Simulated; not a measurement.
# BGeH7InNOS: a spread of methods and bases, part 2 of 2

Gaussian basis; the settings change from run to run. The steps go on from the part before.

### 7 CCSD(T)/ANO-RCC-VTZP

This run has multiplicity 3, finite nuclei, correlated electrons set to outside_noble_gas.

in.yaml reads:

```yaml
crystal:
  periodic: [false, false, false]
  atoms:
    - {symbol: O, position_ang: [0.853499, -1.526436, 2.225617]}
    - {symbol: B, position_ang: [0.379481, -1.534965, 0.939158]}
    - {symbol: N, position_ang: [0.348830, -0.408434, 0.092915]}
    - {symbol: In, position_ang: [0.619335, 1.682518, 0.458478]}
    - {symbol: Ge, position_ang: [-0.440425, -0.501589, -1.530614]}
    - {symbol: S, position_ang: [-1.288939, 1.639945, -1.588459]}
    - {symbol: H, position_ang: [1.161552, -0.666556, 2.523715]}
    - {symbol: H, position_ang: [-0.027930, -2.607428, 0.564747]}
    - {symbol: H, position_ang: [-0.151675, 2.201876, 1.899890]}
    - {symbol: H, position_ang: [1.924318, 2.357663, -0.425097]}
    - {symbol: H, position_ang: [-1.591239, -1.505514, -1.680890]}
    - {symbol: H, position_ang: [0.503868, -0.493142, -2.743726]}
    - {symbol: H, position_ang: [-2.290654, 1.362051, -0.735723]}
basis:
  gaussian: {orbitals: ANO-RCC-VTZP, nuclear_model: gaussian}
magnetization: {spin_polarized: true, initial_magnetization: 2}
hamiltonian: {xc: {name: HF}}
correlation: {method: ccsd_t, electrons: outside_noble_gas}
```

Launch:

```console
$ dft run in.yaml --threads 2 --pin off --events-out ev --progress --plain --max-ram 32768MiB --backend cuda --devices 0, --max-vram 18GiB
```

Standard output, cut to the lines that bear on the results:

```text
Functional definition: HF
  name "HF"
  cite "Fock, Z. Phys. 61, 126 (1930) doi:10.1007/BF01340294"
  parent pbe
[...]
2168 factors; integrals over basis functions are off by at most 1.3e-3 eV
[...]
mean field -232166.10065672 eV, -8531.9468312993 hartree, gradient 2.0e-6 eV, S^2 2.019219; 13 other end points of the search recorded, 0 dependent functions left out
determinant -232166.10065672 eV, -8531.9468312993 hartree, with singles and doubles -232192.27103218 eV, -8532.9085748586 hartree
determinant -232165.41513079 eV, -8531.9216386862 hartree, with singles and doubles -232191.70588014 eV, -8532.8878059042 hartree
determinant -232165.13387801 eV, -8531.9113028371 hartree, with singles and doubles -232191.52960739 eV, -8532.8813280002 hartree
determinant -232165.10893828 eV, -8531.9103863189 hartree, with singles and doubles -232191.65641378 eV, -8532.8859880491 hartree
[...]
determinant -232166.10065672 eV, -8531.9468312993 hartree, with singles and doubles -232192.06063649 eV, -8532.9008429597 hartree
determinant -232165.06054398 eV, -8531.9086078612 hartree, with singles and doubles -232191.77980320 eV, -8532.8905225266 hartree
determinant -232165.01999182 eV, -8531.9071175968 hartree, with singles and doubles -232191.68504029 eV, -8532.8870400539 hartree
45 core orbitals not correlated, not the lowest: weight in the atoms' cores, before any rotation towards them, 0.571 or more for the frozen orbitals, at most 0.411 for the correlated occupied ones
reference -232166.10065672 eV, -8531.9468312993 hartree; 18, 16 occupied and 270, 272 virtual orbitals, 2168 factors
second order -24.00785414 eV of doubles, -0.00000000 eV of singles
cycle   1  -25.95998290 eV  change   -3.1e-6 eV  update   5.2e-6
perturbative correction -1.15063581 eV, -0.0422850862 hartree
Total energy: -232193.21127543 eV, -8532.9431281607 hartree
Relativity: scalar
```

Run time: 3.8 min. Hardware: 1 × H100 (card shared with other runs) with 2 threads of AMD EPYC 7R13, shared host; peak host memory 4.1 GiB.

⟨S²⟩ 2.019, T1 0.042.

### 8 B2GP-PLYP/ANO-RCC-VTZP

Options: atoms shaken by 0.08 Å, relativity set to scalar, high accuracy.

in.yaml reads:

```yaml
crystal:
  periodic: [false, false, false]
  atoms:
    - {symbol: O, position_ang: [0.898073, -1.519284, 2.233577]}
    - {symbol: B, position_ang: [0.323652, -1.454920, 0.747900]}
    - {symbol: N, position_ang: [0.349110, -0.417143, 0.038849]}
    - {symbol: In, position_ang: [0.615756, 1.641303, 0.411370]}
    - {symbol: Ge, position_ang: [-0.490359, -0.578092, -1.513035]}
    - {symbol: S, position_ang: [-1.172693, 1.638769, -1.515873]}
    - {symbol: H, position_ang: [1.261674, -0.670302, 2.632505]}
    - {symbol: H, position_ang: [0.034242, -2.543805, 0.658365]}
    - {symbol: H, position_ang: [-0.138307, 2.172927, 1.783875]}
    - {symbol: H, position_ang: [1.725208, 2.447910, -0.478629]}
    - {symbol: H, position_ang: [-1.408151, -1.537055, -1.646361]}
    - {symbol: H, position_ang: [0.555560, -0.559130, -2.755113]}
    - {symbol: H, position_ang: [-2.161910, 1.469422, -0.766826]}
basis:
  gaussian: {orbitals: ANO-RCC-VTZP}
hamiltonian: {xc: {name: B2GP-PLYP}, pseudopotentials: {relativity: scalar}}
accuracy: high
output: {forces: true}
```

Same command.

Standard output, cut to the lines that bear on the results:

```text
Functional definition: B2GP-PLYP
  name "B2GP-PLYP"
  cite "Karton, Tarnopolsky, Lamère, Schatz & Martin, J. Phys. Chem. A 112, 12868 (2008) doi:10.1021/jp801805p"
  cite "Becke, Phys. Rev. A 38, 3098 (1988) doi:10.1103/PhysRevA.38.3098"
  cite "Lee, Yang & Parr, Phys. Rev. B 37, 785 (1988) doi:10.1103/PhysRevB.37.785"
[...]
6440 factors; integrals over basis functions are off by at most 5.0e-9 eV
[...]
mean field -232276.54982482 eV, -8536.0057633618 hartree, gradient 1.8e-8 eV, S^2 0.000000; 0 other end points of the search recorded, 0 dependent functions left out
35 core orbitals not correlated: weight in the atoms' cores, before any rotation towards them, 1.000 or more for the frozen orbitals, at most 0.000 for the correlated occupied ones
reference -232276.54985220 eV, -8536.0057643680 hartree; 27, 27 occupied and 271, 271 virtual orbitals, 6440 factors
[...]
Atom 3 at     0.615756     1.641303     0.411370 Å, force    -0.036681     0.106924     0.442275 eV/Å
Atom 4 at    -0.490359    -0.578092    -1.513035 Å, force     4.239829     3.733636    -2.052548 eV/Å
Atom 5 at    -1.172693     1.638769    -1.515873 Å, force     1.496432     0.222000    -2.439457 eV/Å
Atom 6 at     1.261674    -0.670302     2.632505 Å, force    -0.823119    -1.604622    -1.082724 eV/Å
Atom 7 at     0.034242    -2.543805     0.658365 Å, force    -0.912615    -1.524417    -1.043486 eV/Å
Atom 8 at    -0.138307     2.172927     1.783875 Å, force    -0.322795     0.098642     0.685508 eV/Å
Atom 9 at     1.725208     2.447910    -0.478629 Å, force     0.960092     0.302057    -0.519868 eV/Å
Atom 10 at    -1.408151    -1.537055    -1.646361 Å, force    -3.496537    -3.183820    -0.395632 eV/Å
Atom 11 at     0.555560    -0.559130    -2.755113 Å, force    -1.057610     0.017328     1.070970 eV/Å
Atom 12 at    -2.161910     1.469422    -0.766826 Å, force    -2.356894    -0.413027     1.746135 eV/Å
Dipole moment:    -0.457753     0.388255    -0.691173 e Å
```

Run time: 2.6 min. Hardware: 1 × H100 (card shared with other runs) with 2 threads of AMD EPYC 7R13, shared host; peak host memory 6.2 GiB.

Largest force 10.523 eV/Å, dipole 4.40 D.

### 9 PBE-QIDH/def2-mTZVPP

This run has atoms shaken by 0.08 Å, the search for lower states set to full.

in.yaml reads:

```yaml
crystal:
  periodic: [false, false, false]
  atoms:
    - {symbol: O, position_ang: [0.905914, -1.425188, 2.188498]}
    - {symbol: B, position_ang: [0.500545, -1.580715, 0.875019]}
    - {symbol: N, position_ang: [0.361941, -0.427845, 0.086540]}
    - {symbol: In, position_ang: [0.578163, 1.725714, 0.464920]}
    - {symbol: Ge, position_ang: [-0.486352, -0.511185, -1.548989]}
    - {symbol: S, position_ang: [-1.325747, 1.761323, -1.598358]}
    - {symbol: H, position_ang: [1.056522, -0.795954, 2.534594]}
    - {symbol: H, position_ang: [0.005986, -2.454068, 0.562368]}
    - {symbol: H, position_ang: [-0.053381, 2.298598, 1.792705]}
    - {symbol: H, position_ang: [1.978536, 2.225298, -0.526555]}
    - {symbol: H, position_ang: [-1.487962, -1.424515, -1.722359]}
    - {symbol: H, position_ang: [0.482849, -0.526549, -2.849560]}
    - {symbol: H, position_ang: [-2.358432, 1.350816, -0.718148]}
basis:
  gaussian: {orbitals: def2-mTZVPP}
hamiltonian: {xc: {name: PBE-QIDH}}
scf: {lower_state_search: full}
output: {forces: true}
```

Launch:

```console
$ dft run in.yaml --threads 2 --pin off --events-out ev --progress --plain --max-ram 32768MiB --backend cpu
```

Standard output, cut to the lines that bear on the results:

```text
Functional definition: PBE-QIDH
  name "PBE-QIDH"
  cite "Brémond, Sancho-García, Pérez-Jiménez & Adamo, J. Chem. Phys. 141, 031101 (2014) doi:10.1063/1.4890314"
  cite "Perdew, Burke & Ernzerhof, Phys. Rev. Lett. 77, 3865 (1996) doi:10.1103/PhysRevLett.77.3865"
[...]
1951 factors; integrals over basis functions are off by at most 1.2e-3 eV
[...]
mean field -76809.82570086 eV, -2822.7090309367 hartree, gradient 2.8e-6 eV, S^2 0.000000; 0 other end points of the search recorded, 0 dependent functions left out
21 core orbitals not correlated: weight in the atoms' cores, before any rotation towards them, 1.000 or more for the frozen orbitals, at most 0.000 for the correlated occupied ones
reference -76809.82572247 eV, -2822.7090317309 hartree; 27, 27 occupied and 153, 153 virtual orbitals, 1951 factors
second order -30.43361086 eV of doubles, -0.00000000 eV of singles
[...]
Atom 3 at     0.578163     1.725714     0.464920 Å, force     1.683069    -1.181541    -2.510030 eV/Å
Atom 4 at    -0.486352    -0.511185    -1.548989 Å, force     4.366477     3.396661    -0.062394 eV/Å
Atom 5 at    -1.325747     1.761323    -1.598358 Å, force    -0.857820    -1.800688     1.348970 eV/Å
Atom 6 at     1.056522    -0.795954     2.534594 Å, force     5.754421    24.114321    12.545097 eV/Å
Atom 7 at     0.005986    -2.454068     0.562368 Å, force    -1.541871    -4.717473    -1.294212 eV/Å
Atom 8 at    -0.053381     2.298598     1.792705 Å, force    -0.923428     0.743672     1.782022 eV/Å
Atom 9 at     1.978536     2.225298    -0.526555 Å, force    -0.688384    -0.100788     0.480459 eV/Å
Atom 10 at    -1.487962    -1.424515    -1.722359 Å, force    -3.130696    -2.540905    -0.366666 eV/Å
Atom 11 at     0.482849    -0.526549    -2.849560 Å, force    -0.835138     0.137519     1.158818 eV/Å
Atom 12 at    -2.358432     1.350816    -0.718148 Å, force     1.165577     0.684731    -1.060343 eV/Å
Dipole moment:    -0.415358     0.179333    -0.239468 e Å
```

Run time: 35 s. Hardware: 2 threads of AMD EPYC 7R13, shared host; peak memory 0.82 GiB.

Largest force 29.007 eV/Å, dipole 2.46 D.

### 10 All runs side by side

```csv
level,charge,multiplicity,geometry,functions,energy (eV),time
PBE0-DH/def2-TZVP,0,1,"relaxed, point charge",270,-76839.186,20 s
SPW92/x2c-TZVPPall,0,1,relaxed,341,-232021.831,30 s
revPBE0/x2c-TZVPPall,0,1,relaxed,341,-232332.285,13 s
revPBE0/def2-mTZVP,0,3,relaxed,177,-76847.524,26 s
B2GP-PLYP/def2-mTZVP,0,1,relaxed,177,-76825.484,20 s
CCSD(T)/ANO-RCC-VTZP,0,3,relaxed,333,-232193.211,3.8 min
B2GP-PLYP/ANO-RCC-VTZP,0,1,shaken,333,-232296.122,2.6 min
PBE-QIDH/def2-mTZVPP,0,1,shaken,201,-76819.970,35 s
```

### 11 What came out

What follows sums up all 2 parts.

| quantity | value |
| --- | --- |
| runs | 8 |
| quickest | revPBE0/x2c-TZVPPall, 13 s |
| slowest | CCSD(T)/ANO-RCC-VTZP, 3.8 min |
| spread of total energies, same state and geometry | 155506.8 eV |
| dipole, same state and geometry | 2.39 to 2.47 D |

What this shows: Run time spans a factor of 18, from revPBE0/x2c-TZVPPall to CCSD(T)/ANO-RCC-VTZP. The jobs differ in tasks and options as well as level. Total energies at one charge and spin differ by 155507 eV between levels, so only differences within one level mean anything. Some of these runs are scalar-relativistic and others not, which shifts the totals of all-electron atoms past neon by eV; core potentials, where a basis has them, take the core out of the total altogether. At the PBE0-D4/def2-TZVP geometry and in the same state, runs without warnings or point charges leave forces up to 0.73 eV/Å (SPW92/x2c-TZVPPall), against 29.0 eV/Å where the atoms were moved. At that geometry and state the dipole changes by 3 % between the lowest and highest value.
